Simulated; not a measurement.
# GeSbTe3: La on a Sb site

Aim: put La on a Sb site into a supercell of GeSbTe3 (R3m host), relax it, and see where its spin, its levels and any extra charge sit.

Computed with an electronic-structure code (DFT PBE, scalar-relativistic, plane waves, PAW, unless a step's input says otherwise).

## (1) The structure to begin with

The structure is trigonal, space group R3m (No. 160). The conventional cell has a = 4.207 Å, b = 4.207 Å, c = 29.614 Å, α = 90.00°, β = 90.00°, γ = 120.00°. Around Ge (site symmetry 3m) lie 6 Te at 2.86 to 3.14 Å. Around Sb (site symmetry 3m) lie 6 Te at 3.04 to 3.12 Å. Around Te (site symmetry 3m) lie 3 Sb at 3.12 Å and 3 Ge at 3.14 Å. Te (site symmetry 3m) has 3 Sb at 3.04 Å in its first shell of neighbours. Te (site symmetry 3m) is surrounded by 3 Ge at 2.86 Å.

Structure file:

```xyz
60
Lattice="-4.2070 -7.2867 0.0000 10.5174 -3.6433 0.0000 0.0000 2.4289 19.7429" Properties=species:S:1:pos:R:3 pbc="T T T"
Ge    0.0000    0.0000   17.7042
Ge   -2.1035   -3.6433   17.7042
Ge    2.1035   -3.6433   17.7042
Ge    0.0000   -4.8578    7.8327
Ge    4.2070    0.0000   17.7042
Ge    2.1035   -1.2144    7.8327
Ge    4.2070   -7.2867   17.7042
Ge    2.1035   -8.5011    7.8327
Ge    6.3104   -3.6433   17.7042
Ge    4.2070   -4.8578    7.8327
Ge    8.4139   -4.8578    7.8327
Ge    6.3104   -8.5011    7.8327
Sb    0.0000    0.0000   11.7776
Sb   -2.1035   -3.6433   11.7776
Sb    2.1035   -3.6433   11.7777
Sb    0.0000   -4.8578    1.9062
Sb    0.0000   -7.2867   11.7777
Sb    2.1035   -1.2144    1.9062
Sb    4.2070   -7.2867   11.7776
Sb    2.1035   -8.5011    1.9062
Sb    6.3104   -3.6433   11.7776
Sb    4.2070   -4.8578    1.9062
Sb    8.4139   -4.8578    1.9062
Sb    6.3104   -8.5011    1.9062
Te    0.0000   -2.4289    9.8229
Te   -2.1035   -6.0722    9.8229
Te    2.1035   -6.0722    9.8229
Te    0.0000   -4.8578   19.6944
Te    4.2070   -2.4289    9.8229
Te    2.1035   -1.2144   19.6944
Te    8.4139   -2.4289    9.8229
Te    6.3104   -1.2144   19.6943
Te    6.3104   -6.0722    9.8229
Te    4.2070   -4.8578   19.6943
Te    8.4139   -4.8578   19.6944
Te    6.3104   -8.5011   19.6944
Te    0.0000   -2.4289    3.7287
Te   -2.1035   -6.0722    3.7287
Te    2.1035   -6.0722    3.7287
Te    0.0000   -4.8578   13.6002
Te    4.2070   -2.4289    3.7287
Te    2.1035   -1.2144   13.6002
Te    4.2070   -9.7156    3.7287
Te    6.3104   -1.2144   13.6002
Te    6.3104   -6.0722    3.7287
Te    4.2070   -4.8578   13.6002
Te    8.4139   -4.8578   13.6002
Te    6.3104   -8.5011   13.6002
Te    0.0000    0.0000    6.3239
Te   -2.1035   -3.6433    6.3240
Te    2.1035   -3.6433    6.3240
Te    0.0000   -2.4289   16.1954
Te    0.0000   -7.2867    6.3240
Te    2.1035    1.2144   16.1954
Te    4.2070   -7.2867    6.3240
Te    2.1035   -6.0722   16.1954
Te    6.3104   -3.6433    6.3240
Te    4.2070   -2.4289   16.1954
Te    8.4139   -2.4289   16.1954
Te    6.3104   -6.0722   16.1954
```

The runs take a perfect supercell of 60 atoms; the defect goes to fractional position (0.166, 0.066, 0.597).

## (2) The perfect supercell

File input.yaml:

```yaml
crystal:
  lattice:
    - [-4.20696, -7.28667, 0.0]
    - [10.5174, -3.643334, 1.0e-06]
    - [0.0, 2.42889, 19.742925]
  atoms:
    - { symbol: Ge, position: [0.249093, 0.099637, 0.896735] }
    - { symbol: Ge, position: [0.749093, 0.099637, 0.896735] }
    - { symbol: Ge, position: [0.582426, 0.43297, 0.896734] }
    - { symbol: Ge, position: [0.66576, 0.266304, 0.396736] }
    - { symbol: Ge, position: [0.082426, 0.43297, 0.896734] }
    - { symbol: Ge, position: [0.16576, 0.266304, 0.396736] }
    - { symbol: Ge, position: [0.91576, 0.766304, 0.896736] }
    - { symbol: Ge, position: [0.999093, 0.599637, 0.396735] }
    - { symbol: Ge, position: [0.41576, 0.766304, 0.896736] }
    - { symbol: Ge, position: [0.499093, 0.599637, 0.396735] }
    - { symbol: Ge, position: [0.332426, 0.93297, 0.396734] }
    - { symbol: Ge, position: [0.832426, 0.93297, 0.396734] }
    - { symbol: Sb, position: [0.165708, 0.066283, 0.596549] }
    - { symbol: Sb, position: [0.665708, 0.066283, 0.596549] }
    - { symbol: Sb, position: [0.499042, 0.399617, 0.596551] }
    - { symbol: Sb, position: [0.582375, 0.23295, 0.09655] }
    - { symbol: Sb, position: [0.999042, 0.399617, 0.596551] }
    - { symbol: Sb, position: [0.082375, 0.23295, 0.09655] }
    - { symbol: Sb, position: [0.832375, 0.73295, 0.59655] }
    - { symbol: Sb, position: [0.915708, 0.566283, 0.096549] }
    - { symbol: Sb, position: [0.332375, 0.73295, 0.59655] }
    - { symbol: Sb, position: [0.415708, 0.566283, 0.096549] }
    - { symbol: Sb, position: [0.249042, 0.899617, 0.096551] }
    - { symbol: Sb, position: [0.749042, 0.899617, 0.096551] }
    - { symbol: Te, position: [0.415983, 0.166393, 0.497539] }
    - { symbol: Te, position: [0.915983, 0.166393, 0.497539] }
    - { symbol: Te, position: [0.749317, 0.499727, 0.497541] }
    - { symbol: Te, position: [0.83265, 0.33306, 0.99754] }
    - { symbol: Te, position: [0.249317, 0.499727, 0.497541] }
    - { symbol: Te, position: [0.33265, 0.33306, 0.99754] }
    - { symbol: Te, position: [0.08265, 0.83306, 0.49754] }
    - { symbol: Te, position: [0.165983, 0.666393, 0.997539] }
    - { symbol: Te, position: [0.58265, 0.83306, 0.49754] }
    - { symbol: Te, position: [0.665983, 0.666393, 0.997539] }
    - { symbol: Te, position: [0.499317, 0.999727, 0.997541] }
    - { symbol: Te, position: [0.999317, 0.999727, 0.997541] }
    - { symbol: Te, position: [0.33024, 0.132096, 0.188864] }
    - { symbol: Te, position: [0.83024, 0.132096, 0.188864] }
    - { symbol: Te, position: [0.663573, 0.465429, 0.188863] }
    - { symbol: Te, position: [0.746906, 0.298762, 0.688862] }
    - { symbol: Te, position: [0.163573, 0.465429, 0.188862] }
    - { symbol: Te, position: [0.246906, 0.298762, 0.688862] }
    - { symbol: Te, position: [0.996906, 0.798762, 0.188862] }
    - { symbol: Te, position: [0.08024, 0.632096, 0.688864] }
    - { symbol: Te, position: [0.496906, 0.798762, 0.188862] }
    - { symbol: Te, position: [0.58024, 0.632096, 0.688864] }
    - { symbol: Te, position: [0.413573, 0.965429, 0.688863] }
    - { symbol: Te, position: [0.913573, 0.965429, 0.688863] }
    - { symbol: Te, position: [0.088976, 0.03559, 0.320314] }
    - { symbol: Te, position: [0.588977, 0.035591, 0.320317] }
    - { symbol: Te, position: [0.42231, 0.368924, 0.320316] }
    - { symbol: Te, position: [0.505643, 0.202257, 0.820315] }
    - { symbol: Te, position: [0.92231, 0.368924, 0.320316] }
    - { symbol: Te, position: [0.005643, 0.202257, 0.820315] }
    - { symbol: Te, position: [0.755643, 0.702257, 0.320315] }
    - { symbol: Te, position: [0.838976, 0.53559, 0.820314] }
    - { symbol: Te, position: [0.255643, 0.702257, 0.320315] }
    - { symbol: Te, position: [0.338976, 0.53559, 0.820314] }
    - { symbol: Te, position: [0.17231, 0.868924, 0.820316] }
    - { symbol: Te, position: [0.67231, 0.868924, 0.820316] }
basis:
  ecutwfc: 420
  fft_grid_basis: typed
kpoints:
  mp_grid: { grid: [2, 1, 1] }
hamiltonian:
  xc: pbe
  pseudopotentials: { kind: paw }
scf:
  occupations: { method: gaussian, width: 0.05 }
output:
  forces: true
  stress: false
  eigenvalues: true
  bader: false
  write_density: true
  volumetric_format: npy
```

Command:

```
> dft run input.yaml --threads 8 --pin off --max-ram 16384MiB --backend cpu --events-out ev --progress --plain --runs-dir out
```

Output, shortened:

```text
Warning: the atoms were moved onto the symmetric positions of the space group found under crystal.symmetry.tolerance 1.0e-5 (fractional; no operation is sought that the atoms, as they stand in a round, miss by more than twice it, and no atom is moved by as much as it), and the run uses [...]
Warning: RAYON_NUM_THREADS=8 ignored (pool sized by the plan → 8); use --threads N
[...]
Pseudopotentials: kind: paw
Pseudopotential: Ge, paw, valence charge 14, recommended cutoff 420 eV (normal), Ge.paw
Pseudopotential: Sb, paw, valence charge 15, recommended cutoff 420 eV (normal), Sb.paw
Pseudopotential: Te, paw, valence charge 16, recommended cutoff 420 eV (normal), Te.paw
Functional definition: PBE
[...]
Crystal: 60 atoms, lattice volume = 1815.642 Å³
[...]
SCF iter  10: F=-380635.525115 eV  HF=-380635.525115 eV  |F-HF|=1.46e-8  |Δ(HF+E_count)|=   4.17e-8  Δρ=7.87e-7  dr2=3.81e-8  ethr=1.08e-11  ⟨swp⟩=12.5  Hψ=6137  notcnv=0
[...]
SCF converged after 10 iterations
Free energy (F): -380635.525115 eV
[...]
E sigma→0 (E₀):  -380635.496573 eV
Entropy (-TS):   -0.057085 eV (-0.951 meV/atom)
Fermi energy:    8.924769 eV
[...]
--- Forces (eV/Å), atoms counted from 1 ---
  atom   1  Ge    -0.05372247     0.07597271    -0.03849319
  atom   2  Ge    -0.05372247     0.07597271    -0.03849319
  atom   3  Ge    -0.05372247     0.07597271    -0.03849319
  atom   4  Ge    -0.05372247     0.07597271    -0.03849319
  atom   5  Ge    -0.05372247     0.07597271    -0.03849319
  atom   6  Ge    -0.05372247     0.07597271    -0.03849319
  atom   7  Ge    -0.05372247     0.07597271    -0.03849319
  atom   8  Ge    -0.05372247     0.07597271    -0.03849319
[...]
--- Band table (eV) ---
[...]
```

Wall time 28 s (8 threads of Arm Neoverse V2, shared host); peak memory 8.2 GiB.

## (3) Relaxing the defect cell

Atoms within 3.2 Å of the site are nudged at random by about 0.03 Å, and the nearest get small starting moments, so that symmetry and spin can break.

Changes to input.yaml since step 2:

```diff
@@ -18,3 +18,3 @@
     - { symbol: Ge, position: [0.832426, 0.93297, 0.396734] }
-    - { symbol: Sb, position: [0.165708, 0.066283, 0.596549] }
+    - { symbol: La, position: [0.1688850234, 0.065643758, 0.5960494418], spin: 0.5 }
     - { symbol: Sb, position: [0.665708, 0.066283, 0.596549] }
@@ -30,4 +30,4 @@
     - { symbol: Sb, position: [0.749042, 0.899617, 0.096551] }
-    - { symbol: Te, position: [0.415983, 0.166393, 0.497539] }
-    - { symbol: Te, position: [0.915983, 0.166393, 0.497539] }
+    - { symbol: Te, position: [0.420180989, 0.1690208663, 0.4978176849], spin: 0.5 }
+    - { symbol: Te, position: [0.9089515065, 0.1637258891, 0.4957820535], spin: 0.5 }
     - { symbol: Te, position: [0.749317, 0.499727, 0.497541] }
@@ -36,3 +36,3 @@
     - { symbol: Te, position: [0.33265, 0.33306, 0.99754] }
-    - { symbol: Te, position: [0.08265, 0.83306, 0.49754] }
+    - { symbol: Te, position: [0.0796373658, 0.8283354518, 0.4977292056], spin: 0.5 }
     - { symbol: Te, position: [0.165983, 0.666393, 0.997539] }
@@ -47,3 +47,3 @@
     - { symbol: Te, position: [0.163573, 0.465429, 0.188862] }
-    - { symbol: Te, position: [0.246906, 0.298762, 0.688862] }
+    - { symbol: Te, position: [0.2561152614, 0.301762929, 0.6904705248], spin: 0.5 }
     - { symbol: Te, position: [0.996906, 0.798762, 0.188862] }
@@ -52,4 +52,4 @@
     - { symbol: Te, position: [0.58024, 0.632096, 0.688864] }
-    - { symbol: Te, position: [0.413573, 0.965429, 0.688863] }
-    - { symbol: Te, position: [0.913573, 0.965429, 0.688863] }
+    - { symbol: Te, position: [0.4120805301, 0.9627456585, 0.6899498979], spin: 0.5 }
+    - { symbol: Te, position: [0.9138630796, 0.9708087028, 0.6886905255], spin: 0.5 }
     - { symbol: Te, position: [0.088976, 0.03559, 0.320314] }
@@ -66,2 +66,4 @@
     - { symbol: Te, position: [0.67231, 0.868924, 0.820316] }
+magnetization:
+  spin_polarized: true
 basis:
@@ -79,5 +81,10 @@
   stress: false
-  eigenvalues: true
+  eigenvalues: false
   bader: false
-  write_density: true
+  write_density: false
   volumetric_format: npy
+  populations: true
+relax:
+  adjacent_minimum: "off"
+  max_steps: 30
+  f_tol: 0.05
```

Command:

```
> dft run input.yaml --threads 8 --pin off --max-ram 16384MiB --backend cpu --events-out ev --progress --plain --runs-dir out
```

Output, shortened:

```text
settings of this run that can trade accuracy for cost: output.eigenvalues: false. Do not mix this run's numbers with those of runs without the same settings; the input reference describes each key
Warning: RAYON_NUM_THREADS=8 ignored (pool sized by the plan → 8); use --threads N
La: projections on atomic orbitals take those of the free atom [Kr 4d10] 4f0 5s2 5p6 5d1 6s2, of charge +0.00 (hamiltonian.pseudopotentials.projection_atoms); the dataset's partial waves leave at most 1.9e-5 of an orbital's norm unspanned inside its sphere
[...]
[... 1 set-up line as earlier in the session ...]
[...]
WARN: the starting moments were not kept: the SCF closed with an absolute magnetisation of 4.3e-4 μB, where they sum to 3.5 μB in size (7 sites). That is at most 0.1 of that sum. Measured as dr2_m measures the in/out step, that magnetisation stands 7.0e-10 eV from none, at or under the [...]
    47     Te     16.0981     0.0000
    48     Te     15.8967     0.0000
    49     Te     15.8956     0.0000
    50     Te     15.8960     0.0000
    51     Te     15.8948     0.0000
    52     Te     15.8960     0.0000
    53     Te     15.8918     0.0000
    54     Te     15.8892     0.0000
    55     Te     15.8878     0.0000
    56     Te     15.8931     0.0000
    57     Te     15.8685    -0.0000
    58     Te     15.8918     0.0000
    59     Te     15.8379     0.0000
  spilling = 0.002430 (of n_electrons = 920.000000)
settings of this run that can trade accuracy for cost: output.eigenvalues: false. Do not mix this run's numbers with those of runs without the same settings; the input reference describes each key
```

Wall time 6.7 min (8 threads of Arm Neoverse V2, shared host); peak memory 9.5 GiB.

```tsv
step	energy from step 1 (eV)	largest force component (eV/Å)
1	0.000	0.669
2	-0.209	0.357
3	-0.316	0.093
4	-0.336	0.057
5	-0.344	0.027
```

(Part 1 of 3 ends here.)
